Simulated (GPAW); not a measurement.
A run of GPAW 26.7.0 is set up as follows.

The input run.py:

```python
from ase import Atoms
from ase.calculators.mixing import SumCalculator
from ase.filters import FrechetCellFilter
from ase.io import write
from ase.optimize import BFGS
from dftd4.ase import DFTD4
from gpaw import GPAW, PW, setup_paths

setup_paths.insert(0, '.')

atoms = Atoms(['Sb', 'Sb', 'Sb', 'In'],
              cell=[[4.806367, 0.0, 0.0],
                    [0.0, 4.806367, 0.0],
                    [0.0, 0.0, 4.806367]],
              scaled_positions=[[0.5, 0.5, 0.0],
                                [0.0, 0.5, 0.5],
                                [0.5, 0.0, 0.5],
                                [0.0, 0.0, 0.0]],
              pbc=True)

calc = GPAW(mode=PW(600),
            xc='PBEsol',
            kpts={'size': (5, 5, 5), 'gamma': True},
            occupations={'name': 'fermi-dirac', 'width': 0.05},
            nbands=45,
            convergence={'density': 1e-05, 'forces': 0.0001},
            maxiter=150,
            txt='gpaw.txt')
atoms.calc = SumCalculator([calc, DFTD4(method='pbesol')])
opt = BFGS(FrechetCellFilter(atoms), trajectory='relax.traj', logfile='-')
done = opt.run(fmax=0.02, steps=60)
calc.write('gs.gpw')
write('result.traj', atoms)
print('Converged:', done)
print('Cell:', atoms.cell.cellpar().round(4))
print('Volume:', round(atoms.get_volume(), 4))
print(atoms.get_scaled_positions().round(5))
```

Potentials or basis: PAW data sets generated in the run's folder for this functional, pw.

Command:

```bash
$ gpaw-setup -f PBEsol In Sb
$ OMP_NUM_THREADS=1 python run.py
```

Predict the relaxed cell.

a = 4.680 Å, b = 4.680 Å, c = 4.680 Å, α = 90.00°, β = 90.00°, γ = 90.00°.

What does it give for the space group after relaxing (to 0.05 Å)?

Pm-3m (No. 221).

Estimate the relaxed volume.

25.63 Å³/atom.

Estimate the dispersion energy per atom.

-0.308 eV.

Step by step:
```csv
step,energy change (eV),largest force (eV/Å),pressure (GPa),volume (Å³)
1,0.0000,0.0000,-4.40,111.03
2,-0.0238,0.0000,-4.04,110.13
3,-0.1250,0.0000,0.62,101.48
4,-0.1271,0.0000,-0.06,102.51
```

Caveat: the real-space grid changes only in steps as the cell moves; pairwise dispersion overbinds metals, which lowers pressure and volume. Spin-orbit coupling is left out, which matters for the levels of Sb.

The PBEsol+D4 cell relaxation behind this (4 atoms in its input) took 96 s (wall time) on one thread of Arm Neoverse V2. The host was shared with other jobs.
